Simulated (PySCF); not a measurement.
# CAM-B3LYP/def2-SVP run of GeH3O2F (SMILES [OH][GeH]([OH])[F])

What is the vertical singlet–triplet gap of GeH3O2F at CAM-B3LYP/def2-SVP? Input form: a Python script.

The calculation is run with PySCF 2.14.0.

## Step 1: The system as given

The species is GeH3O2F (7 atoms), meant as a singlet with charge 0. SMILES: `[OH][GeH]([OH])[F]`. The shape is that of a PBE0-D4/def2-TZVP optimisation. This is one conformer, not always the lowest.

Bond lengths: O1–Ge2 1.758 Å, Ge2–O3 1.748 Å, Ge2–F4 1.736 Å, O1–H5 0.961 Å, Ge2–H6 1.522 Å, O3–H7 0.961 Å. Angles: O1–Ge2–O3 108.4°, O1–Ge2–F4 104.7°, O3–Ge2–F4 110.1°, O1–Ge2–H6 116.0°, O3–Ge2–H6 108.9°, F4–Ge2–H6 108.5°, Ge2–O1–H5 112.4°, Ge2–O3–H7 112.8°.

## Step 2: A single-point energy at CAM-B3LYP/def2-SVP

Contents of calc.py:

```python
# [OH][GeH]([OH])[F]
from pyscf import gto, dft

mol = gto.Mole()
mol.atom = '''
O       -0.352900       1.140300      -0.859300
Ge      -0.107500      -0.026800       0.432400
O        1.518200      -0.656000       0.307600
F       -1.260300      -1.284500       0.113200
H       -1.209200       1.041800      -1.283900
H       -0.331400       0.485800       1.847500
H        1.804400      -0.768700      -0.603100
'''
mol.charge = 0
mol.basis = 'def2-svp'
mol.verbose = 3
mol.max_memory = 1860
mol.build()

mf = dft.RKS(mol, xc='cam-b3lyp')
mf.conv_tol = 1e-10
mf.grids.level = 8
mf.kernel()
if not mf.converged:
    mf = mf.newton().run(mf.mo_coeff, mf.mo_occ)

energy = mf.e_tot
print(f'total energy: {energy:.8f} hartree')
```

Command:

```
$ OMP_NUM_THREADS=1 python calc.py
```

Log:

```text
converged SCF energy = -2328.7733001234
total energy: -2328.77330012 hartree
```

It took 49 s on 1 thread of Arm Neoverse V2, shared host; peak memory 0.49 GiB.

## Step 3: The triplet

Contents of mol.xyz:

```xyz
7

O     -0.352900     1.140300    -0.859300
Ge    -0.107500    -0.026800     0.432400
O      1.518200    -0.656000     0.307600
F     -1.260300    -1.284500     0.113200
H     -1.209200     1.041800    -1.283900
H     -0.331400     0.485800     1.847500
H      1.804400    -0.768700    -0.603100
```

Contents of run.py:

```python
from pyscf import gto, dft

mol = gto.Mole()
mol.atom = 'mol.xyz'
mol.spin = 2
mol.basis = 'def2-svp'
mol.verbose = 4
mol.max_memory = 1860
mol.build()

mf = dft.UKS(mol, xc='cam-b3lyp')
mf.grids.level = 8
mf.conv_tol = 1e-10
mf.kernel()
if not mf.converged:
    mf = mf.newton().run(mf.mo_coeff, mf.mo_occ)

energy = mf.e_tot
print('E(%s) = %.9f' % ('CAM-B3LYP', energy))
```

Command:

```
$ OMP_NUM_THREADS=1 python run.py
```

Log:

```text
PySCF version 2.14.0

[INPUT] num. atoms = 7
[INPUT] num. electrons = 60
[INPUT] charge = 0
[INPUT] spin (= nelec alpha-beta = 2S) = 2
[INPUT] symmetry False subgroup None
[INPUT] Mole.unit = angstrom
[INPUT] Symbol           X                Y                Z      unit          X                Y                Z       unit  Magmom
[INPUT]  1 O     -0.352900000000   1.140300000000  -0.859300000000 AA   -0.666884349359   2.154854699842  -1.623841658839 Bohr   0.0
[INPUT]  2 Ge    -0.107500000000  -0.026800000000   0.432400000000 AA   -0.203145558391  -0.050644660138   0.817117576262 Bohr   0.0
[INPUT]  3 O      1.518200000000  -0.656000000000   0.307600000000 AA    2.868982202315  -1.239660337715   0.581279755916 Bohr   0.0
[INPUT]  4 F     -1.260300000000  -1.284500000000   0.113200000000 AA   -2.381621834789  -2.427353207004   0.213916997301 Bohr   0.0
[INPUT]  5 H     -1.209200000000   1.041800000000  -1.283900000000 AA   -2.285056829824   1.968716676572  -2.426219371329 Bohr   0.0
[INPUT]  6 H     -0.331400000000   0.485800000000   1.847500000000 AA   -0.626255237681   0.918028951314   3.491269015134 Bohr   0.0
[INPUT]  7 H      1.804400000000  -0.768700000000  -0.603100000000 AA    3.409821819165  -1.452632471953  -1.139693825725 Bohr   0.0

nuclear repulsion = 327.327915220427
number of shells = 39
number of NR pGTOs = 167
number of NR cGTOs = 89
basis = def2-svp
ecp = {}

******** <class 'pyscf.dft.uks.UKS'> ********
method = UKS
initial guess = minao
damping factor = 0
level_shift factor = 0
DIIS = <class 'pyscf.scf.diis.CDIIS'>
diis_start_cycle = 1
diis_space = 8
diis_damp = 0
SCF conv_tol = 1e-10
SCF conv_tol_grad = None
SCF max_cycles = 50
direct_scf = True
direct_scf_tol = 1e-13
number electrons alpha = 31  beta = 29
XC library pyscf.dft.libxc version 7.0.0
    S. Lehtola, C. Steigemann, M. J.T. Oliveira, and M. A.L. Marques.,  SoftwareX 7, 1–5 (2018)
XC functionals = cam-b3lyp
    T. Yanai, D. P. Tew, and N. C. Handy.,  Chem. Phys. Lett. 393, 51 (2004)
radial grids:
    Treutler-Ahlrichs [JCP 102, 346 (1995); DOI:10.1063/1.469408] (M4) radial grids

becke partition: Becke, JCP 88, 2547 (1988); DOI:10.1063/1.454033
pruning grids: <function nwchem_prune>
grids dens level: 8
symmetrized grids: False
atomic radii adjust function: <function treutler_atomic_radii_adjust>
small_rho_cutoff = 0
Set gradient conv threshold to 1e-05
tot grids = 592736
init E= -2328.28095646315
[... the frontier-level lines of each cycle are left out ...]


cycle= 1 E= -2328.21050501484  delta_E= 0.0705  |g|= 0.812  |ddm|= 2.77


cycle= 2 E= -2327.89097275756  delta_E= 0.32  |g|= 1.25  |ddm|=  2.4


cycle= 3 E= -2328.47660047199  delta_E= -0.586  |g|= 0.0967  |ddm|= 1.41


cycle= 4 E= -2328.47695517531  delta_E= -0.000355  |g|= 0.117  |ddm|= 0.258


cycle= 5 E= -2328.48332730113  delta_E= -0.00637  |g|= 0.0336  |ddm|= 0.111


cycle= 6 E= -2328.484357888  delta_E= -0.00103  |g|= 0.0186  |ddm|= 0.09


cycle= 7 E= -2328.48608841252  delta_E= -0.00173  |g|= 0.0222  |ddm|= 0.179


cycle= 8 E= -2328.48768602794  delta_E= -0.0016  |g|= 0.0198  |ddm|= 0.189


cycle= 9 E= -2328.48981414425  delta_E= -0.00213  |g|= 0.0164  |ddm|= 0.296


cycle= 10 E= -2328.49257823113  delta_E= -0.00276  |g|= 0.00873  |ddm|= 0.511


cycle= 11 E= -2328.49317097675  delta_E= -0.000593  |g|= 0.00913  |ddm|= 0.146


cycle= 12 E= -2328.49372326332  delta_E= -0.000552  |g|= 0.00656  |ddm|= 0.303


cycle= 13 E= -2328.4937266471  delta_E= -3.38e-06  |g|= 0.00466  |ddm|= 0.0953


cycle= 14 E= -2328.49379895533  delta_E= -7.23e-05  |g|= 0.00132  |ddm|= 0.0836


cycle= 15 E= -2328.4938060769  delta_E= -7.12e-06  |g|= 0.00109  |ddm|= 0.0148


cycle= 16 E= -2328.49380790144  delta_E= -1.82e-06  |g|= 0.000994  |ddm|= 0.0185


cycle= 17 E= -2328.49381122787  delta_E= -3.33e-06  |g|= 0.00124  |ddm|= 0.0252


cycle= 18 E= -2328.49381440859  delta_E= -3.18e-06  |g|= 0.000305  |ddm|= 0.0168


cycle= 19 E= -2328.49381527756  delta_E= -8.69e-07  |g|= 0.000234  |ddm|= 0.00255


cycle= 20 E= -2328.49381569734  delta_E= -4.2e-07  |g|= 0.000179  |ddm|= 0.00232


cycle= 21 E= -2328.49381607792  delta_E= -3.81e-07  |g|= 8.14e-05  |ddm|= 0.00321


cycle= 22 E= -2328.4938161392  delta_E= -6.13e-08  |g|= 6.58e-05  |ddm|= 0.00161


cycle= 23 E= -2328.49381615769  delta_E= -1.85e-08  |g|= 2.85e-05  |ddm|= 0.000771


cycle= 24 E= -2328.49381616007  delta_E= -2.38e-09  |g|= 1.79e-05  |ddm|= 0.000406


cycle= 25 E= -2328.49381616123  delta_E= -1.16e-09  |g|= 1.07e-05  |ddm|= 0.000162


cycle= 26 E= -2328.4938161619  delta_E= -6.66e-10  |g|= 6.58e-06  |ddm|= 0.000173


cycle= 27 E= -2328.49381616213  delta_E= -2.3e-10  |g|= 5.41e-06  |ddm|= 6.8e-05


cycle= 28 E= -2328.49381616228  delta_E= -1.5e-10  |g|= 2.15e-06  |ddm|= 9.39e-05


cycle= 29 E= -2328.4938161623  delta_E= -2.64e-11  |g|= 1.21e-06  |ddm|= 3.03e-05


Extra cycle  E= -2328.49381616233  delta_E= -3e-11  |g|= 1.14e-06  |ddm|= 3.69e-06
converged SCF energy = -2328.49381616233  <S^2> = 2.0084639  2S+1 = 3.0056373
E(CAM-B3LYP) = -2328.493816162
```

Run time: 3.4 min. Hardware: 1 thread of Arm Neoverse V2, shared host; peak memory 0.5 GiB.

## Step 4: Results

Level: CAM-B3LYP/def2-SVP.

```
                                        quantity           value
                           singlet: total energy  -2328.77330 Eh
                          singlet: dipole moment          1.22 D
                            singlet: HOMO energy       -10.61 eV
                            singlet: LUMO energy         1.47 eV
                          singlet: HOMO–LUMO gap        12.08 eV
                           triplet: total energy  -2328.49382 Eh
                          triplet: dipole moment          2.01 D
     triplet: HOMO energy (highest over α and β)        -3.38 eV
                                   triplet: ⟨S²⟩           2.008
vertical energy of the triplet above the singlet        7.605 eV
```

**Reading.** At this shape the triplet lies 7.61 eV (175 kcal/mol) above the singlet.
